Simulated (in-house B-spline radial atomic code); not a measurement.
# Am⁸⁵⁺: excited configurations

Wanted: excitation energies of Am⁸⁵⁺ as differences of total energies (ΔSCF).

The numbers are computed with in-house B-spline radial atomic code version 1 (Dirac-Hartree-Fock, average of configuration, Fermi nucleus, basis-set limit), except any that are marked as measured or tabulated.

### 1 The atom as given

```
element       : americium (Z = 95)
charge        : +85
electrons     : 10
configuration : [He] 2s2 2p6
Hamiltonian   : Dirac-Coulomb
nucleus       : Fermi, rms radius 5.905 fm
```

The outer shells:

[He] 2s2 2p6
```
[He] core
2s [↑↓]
2p [↑↓][↑↓][↑↓]
```

Input settings:

```ini
Z = 95
electrons = 10.0
configuration = [He] 2s2 2p6
hamiltonian = dirac
method = hf
spin_polarised = False
nucleus = fermi
rms_radius = 5.9048
mass_number = 243
atomic_mass = 243.061379889
speed_of_light = 137.035999084
```

From the earlier run of the reference: total energy -19595.047250 hartree. Levels, eight at most:

| orbital | occupation | energy (eV) | <r> (bohr) |
| --- | --- | --- | --- |
| 1s1/2 | 2 | -135036.8 | 0.01300 |
| 2s1/2 | 2 | -32535.7 | 0.05303 |
| 2p1/2 | 2 | -31815.2 | 0.04273 |
| 2p3/2 | 4 | -27168.4 | 0.05290 |

### 2 Run with [He] 2s2 2p5 4p1

Changes to the settings of step 1:

```diff
@@ -2,3 +2,3 @@
 electrons = 10.0
-configuration = [He] 2s2 2p6
+configuration = [He] 2s2 2p5 4p1
 hamiltonian = dirac
```

From the run's result record (rounded, not every field):

```text
{
  "status": "converged",
  "scf [iteration, energy, orbital gradient]": [
    [1, -18764.3314659, 11.8],
    [2, -18790.407571, 0.251],
    [3, -18790.4188202, 0.122],
    [4, -18790.4215005, 0.0596],
    [5, -18790.4223381, 0.00158],
    [6, -18790.4223386, 2.67e-06],
    [7, -18790.4223386, 1.22e-08]
  ],
  "energy [hartree]": {"total": -18790.4223386, "kinetic": 24996.9273307, "nuclear": -44614.366711, "coulomb": 992.381175775, "exact_exchange": -165.364134145},
  "breit [hartree]": {"gaunt": 30.38928, "retardation": -2.424022, "frequency_dependence": -0.7882058},
  "qed [hartree]": {"self_energy": 36.42445, "uehling": -9.730155, "wichmann_kroll": 0.5366966},
  "total_with_corrections [hartree]": -18735.9829252,
  "orbitals [hartree, bohr; first row names the columns]": [
    ["name", "occ", "eps", "<r>"],
    ["1s1/2", 2.0, -4981.0249, 0.012995],
    ["2s1/2", 2.0, -1206.2565, 0.052861],
    ["2p1/2", 1.6667, -1182.3899, 0.042539],
    ["2p3/2", 3.3333, -1010.2856, 0.052636],
    ["4p1/2", 0.33333, -263.66988, 0.23155],
    ["4p3/2", 0.66667, -244.02605, 0.25147]
  ],
  "sum_r [bohr^k]": {"-1": 469.8096, "1": 0.6228904, "2": 0.09074156},
  "energy_minus_base [hartree]": 804.624911,
  "energy_minus_base_with_corrections [hartree]": 802.094842
}
```

Run time: 0.39 s. Hardware: 1 thread, shared host.

energy_minus_base is the energy less that of the reference run.

### 3 Run with [He] 2s1 2p6 3d1

Changes to the settings of step 2:

```diff
@@ -2,3 +2,3 @@
 electrons = 10.0
-configuration = [He] 2s2 2p5 4p1
+configuration = [He] 2s1 2p6 3d1
 hamiltonian = dirac
```

Result record:

```text
{
  "status": "converged",
  "scf [iteration, energy, orbital gradient]": [
    [1, -18795.7926541, 14.5],
    [2, -18823.1800861, 0.415],
    [3, -18823.194131, 0.203],
    [4, -18823.1974587, 0.0988],
    [5, -18823.1984912, 0.00238],
    [6, -18823.1984919, 5.84e-06],
    [7, -18823.1984919, 6.93e-08]
  ],
  "energy [hartree]": {"total": -18823.1984919, "kinetic": 24665.0760985, "nuclear": -44363.3599036, "coulomb": 1037.67052949, "exact_exchange": -162.585216283},
  "breit [hartree]": {"gaunt": 31.07383, "retardation": -2.629888, "frequency_dependence": -0.967164},
  "qed [hartree]": {"self_energy": 34.17203, "uehling": -9.084313, "wichmann_kroll": 0.5034904},
  "total_with_corrections [hartree]": -18770.1015985,
  "orbitals [hartree, bohr; first row names the columns]": [
    ["name", "occ", "eps", "<r>"],
    ["1s1/2", 2.0, -4975.5069, 0.013001],
    ["2s1/2", 1.0, -1203.2109, 0.052872],
    ["2p1/2", 2.0, -1176.5638, 0.042568],
    ["2p3/2", 4.0, -1004.2656, 0.052718],
    ["3d3/2", 0.4, -429.89625, 0.11361],
    ["3d5/2", 0.6, -419.56682, 0.11802]
  ],
  "sum_r [bohr^k]": {"-1": 467.154, "1": 0.4911372, "2": 0.03750941},
  "energy_minus_base [hartree]": 771.848758,
  "energy_minus_base_with_corrections [hartree]": 767.976168
}
```

Run time: 0.47 s. Hardware: 1 thread, shared host.

### 4 [He] 2s2 2p5 3d1

Changes to the settings of step 3:

```diff
@@ -2,3 +2,3 @@
 electrons = 10.0
-configuration = [He] 2s1 2p6 3d1
+configuration = [He] 2s2 2p5 3d1
 hamiltonian = dirac
```

Result record:

```text
{
  "status": "converged",
  "scf [iteration, energy, orbital gradient]": [
    [1, -18937.6649121, 11.3],
    [2, -18963.5570936, 0.231],
    [3, -18963.568125, 0.113],
    [4, -18963.57075, 0.055],
    [5, -18963.5715694, 0.00144],
    [6, -18963.5715699, 2.83e-06],
    [7, -18963.5715699, 2.2e-08]
  ],
  "energy [hartree]": {"total": -18963.5715699, "kinetic": 25151.2972791, "nuclear": -44979.5900478, "coulomb": 1031.16910103, "exact_exchange": -166.447902199},
  "breit [hartree]": {"gaunt": 30.41007, "retardation": -2.445994, "frequency_dependence": -0.774807},
  "qed [hartree]": {"self_energy": 36.38487, "uehling": -9.723788, "wichmann_kroll": 0.5362646},
  "total_with_corrections [hartree]": -18909.1535452,
  "orbitals [hartree, bohr; first row names the columns]": [
    ["name", "occ", "eps", "<r>"],
    ["1s1/2", 2.0, -4976.9298, 0.012994],
    ["2s1/2", 2.0, -1202.0447, 0.052883],
    ["2p1/2", 1.6667, -1178.1162, 0.042559],
    ["2p3/2", 3.3333, -1006.0939, 0.052675],
    ["3d3/2", 0.4, -429.95588, 0.11358],
    ["3d5/2", 0.6, -419.57608, 0.11801]
  ],
  "sum_r [bohr^k]": {"-1": 473.654, "1": 0.4945063, "2": 0.03784577},
  "energy_minus_base [hartree]": 631.47568,
  "energy_minus_base_with_corrections [hartree]": 628.924222
}
```

Wall time 0.5 s (1 thread, shared host).

### 5 Configuration [He] 2s2 2p5 5g1

Changes to the settings of step 4:

```diff
@@ -2,3 +2,3 @@
 electrons = 10.0
-configuration = [He] 2s2 2p5 3d1
+configuration = [He] 2s2 2p5 5g1
 hamiltonian = dirac
```

Result record:

```text
{
  "status": "converged",
  "scf [iteration, energy, orbital gradient]": [
    [1, -18662.3433558, 11.4],
    [2, -18688.6117469, 0.228],
    [3, -18688.621021, 0.111],
    [4, -18688.6232416, 0.0546],
    [5, -18688.6239404, 0.00127],
    [6, -18688.6239407, 3.22e-06],
    [7, -18688.6239407, 1.38e-08]
  ],
  "energy [hartree]": {"total": -18688.6239407, "kinetic": 24861.8183209, "nuclear": -44360.2023669, "coulomb": 974.51496232, "exact_exchange": -164.754857106},
  "breit [hartree]": {"gaunt": 30.07633, "retardation": -2.367843, "frequency_dependence": -0.77257},
  "qed [hartree]": {"self_energy": 36.37903, "uehling": -9.72581, "wichmann_kroll": 0.5363727},
  "total_with_corrections [hartree]": -18634.4669986,
  "orbitals [hartree, bohr; first row names the columns]": [
    ["name", "occ", "eps", "<r>"],
    ["1s1/2", 2.0, -4983.4783, 0.012994],
    ["2s1/2", 2.0, -1208.0024, 0.052845],
    ["2p1/2", 1.6667, -1184.2582, 0.042526],
    ["2p3/2", 3.3333, -1012.0091, 0.052618],
    ["5g7/2", 0.44444, -149.10444, 0.31531],
    ["5g9/2", 0.55556, -148.51116, 0.31745]
  ],
  "sum_r [bohr^k]": {"-1": 467.1342, "1": 0.6944406, "2": 0.1316317},
  "energy_minus_base [hartree]": 906.423309,
  "energy_minus_base_with_corrections [hartree]": 903.610768
}
```

Wall time 0.56 s (1 thread, shared host).

### 6 Configuration [He] 2s1 2p6 5g1

Changes to the settings of step 5:

```diff
@@ -2,3 +2,3 @@
 electrons = 10.0
-configuration = [He] 2s2 2p5 5g1
+configuration = [He] 2s1 2p6 5g1
 hamiltonian = dirac
```

Result record:

```text
{
  "status": "converged",
  "scf [iteration, energy, orbital gradient]": [
    [1, -18520.4805067, 14.5],
    [2, -18548.2645621, 0.418],
    [3, -18548.2767355, 0.204],
    [4, -18548.2796358, 0.0996],
    [5, -18548.2805422, 0.00233],
    [6, -18548.2805427, 7.29e-06],
    [7, -18548.2805427, 1.77e-08]
  ],
  "energy [hartree]": {"total": -18548.2805427, "kinetic": 24375.1902395, "nuclear": -43743.6047302, "coulomb": 981.005875818, "exact_exchange": -160.871927821},
  "breit [hartree]": {"gaunt": 30.71531, "retardation": -2.545161, "frequency_dependence": -0.9627249},
  "qed [hartree]": {"self_energy": 34.16346, "uehling": -9.085514, "wichmann_kroll": 0.5035569},
  "total_with_corrections [hartree]": -18495.4625517,
  "orbitals [hartree, bohr; first row names the columns]": [
    ["name", "occ", "eps", "<r>"],
    ["1s1/2", 2.0, -4982.0497, 0.013001],
    ["2s1/2", 1.0, -1209.1663, 0.052834],
    ["2p1/2", 2.0, -1182.7008, 0.042535],
    ["2p3/2", 4.0, -1010.1761, 0.052661],
    ["5g7/2", 0.44444, -149.10445, 0.31531],
    ["5g9/2", 0.55556, -148.51123, 0.31745]
  ],
  "sum_r [bohr^k]": {"-1": 460.6303, "1": 0.6910422, "2": 0.1312893},
  "energy_minus_base [hartree]": 1046.76671,
  "energy_minus_base_with_corrections [hartree]": 1042.61522
}
```

It took 0.55 s on 1 thread, shared host.

Radial density 4πr²n(r) and radial functions P(r) = rR(r):

```
r (bohr)      4πr²n    2s1/2   5g9/2
 0.00109      26.91   1.3488  0.0000
 0.00156      41.51   1.6539  0.0000
 0.00225      62.06   1.9813  0.0000
 0.00325      87.69   2.2757  0.0000
 0.00467      113.9   2.4403  0.0000
 0.00673      133.2   2.3323  0.0000
 0.00969      136.0   1.7590  0.0000
  0.0140      122.6   0.5408  0.0001
  0.0201      112.4  -1.2507  0.0004
  0.0290      123.0  -3.2011  0.0021
  0.0417      129.7  -4.3451  0.0100
  0.0601      89.64  -3.9032  0.0443
  0.0865      30.06  -2.2182  0.1706
   0.125      3.739  -0.6811  0.5454
   0.179      1.767  -0.0950  1.2785
   0.258      4.089  -0.0039  2.0139
   0.372      3.022   0.0000  1.7408
   0.536     0.3975   0.0000  0.6346
   0.771   0.004467   0.0000  0.0676
    1.11  1.412e-06   0.0000  0.0012
```

Clear maxima of the radial density (full grid of the record): 0.0081, 0.035, 0.31 bohr.

### 7 The excitation energies

| net move | configuration | energy above the reference (eV) | with Breit, QED, recoil (eV) | largest <r> (bohr) |
| --- | --- | --- | --- | --- |
| 2p → 3d | [He] 2s2 2p5 3d1 | 17183.3 | 17113.9 | 0.118 |
| 2s → 3d | [He] 2s1 2p6 3d1 | 21003.1 | 20897.7 | 0.118 |
| 2p → 4p | [He] 2s2 2p5 4p1 | 21895.0 | 21826.1 | 0.251 |
| 2p → 5g | [He] 2s2 2p5 5g1 | 24665.0 | 24588.5 | 0.317 |
| 2s → 5g | [He] 2s1 2p6 5g1 | 28484.0 | 28371.0 | 0.317 |

Quantum defects of the promoted electron, δ = n − ζ/√(−2ε) with ζ = 86 and ε its orbital energy in hartree:

| promotion | δ |
| --- | --- |
| 2p → 3d | 0.046 |
| 2s → 3d | 0.046 |
| 2p → 4p | 0.158 |
| 2p → 5g | 0.014 |
| 2s → 5g | 0.014 |

The lowest of them is 2p → 3d at 17183.3 eV and the highest 2s → 5g at 28484.0 eV. Koopmans' estimate of the ionisation threshold is 27168.4 eV; 1 configuration exceeds it by over 2 % and could autoionise. Of those tabulated, the defect is largest for 4p (0.16) and least for 5g (0.01). Two partly filled shells share a symmetry and can mix in the average, which may lower the energy, for: 2p → 4p. These are averages over configurations, without correlation, not spectroscopic levels.
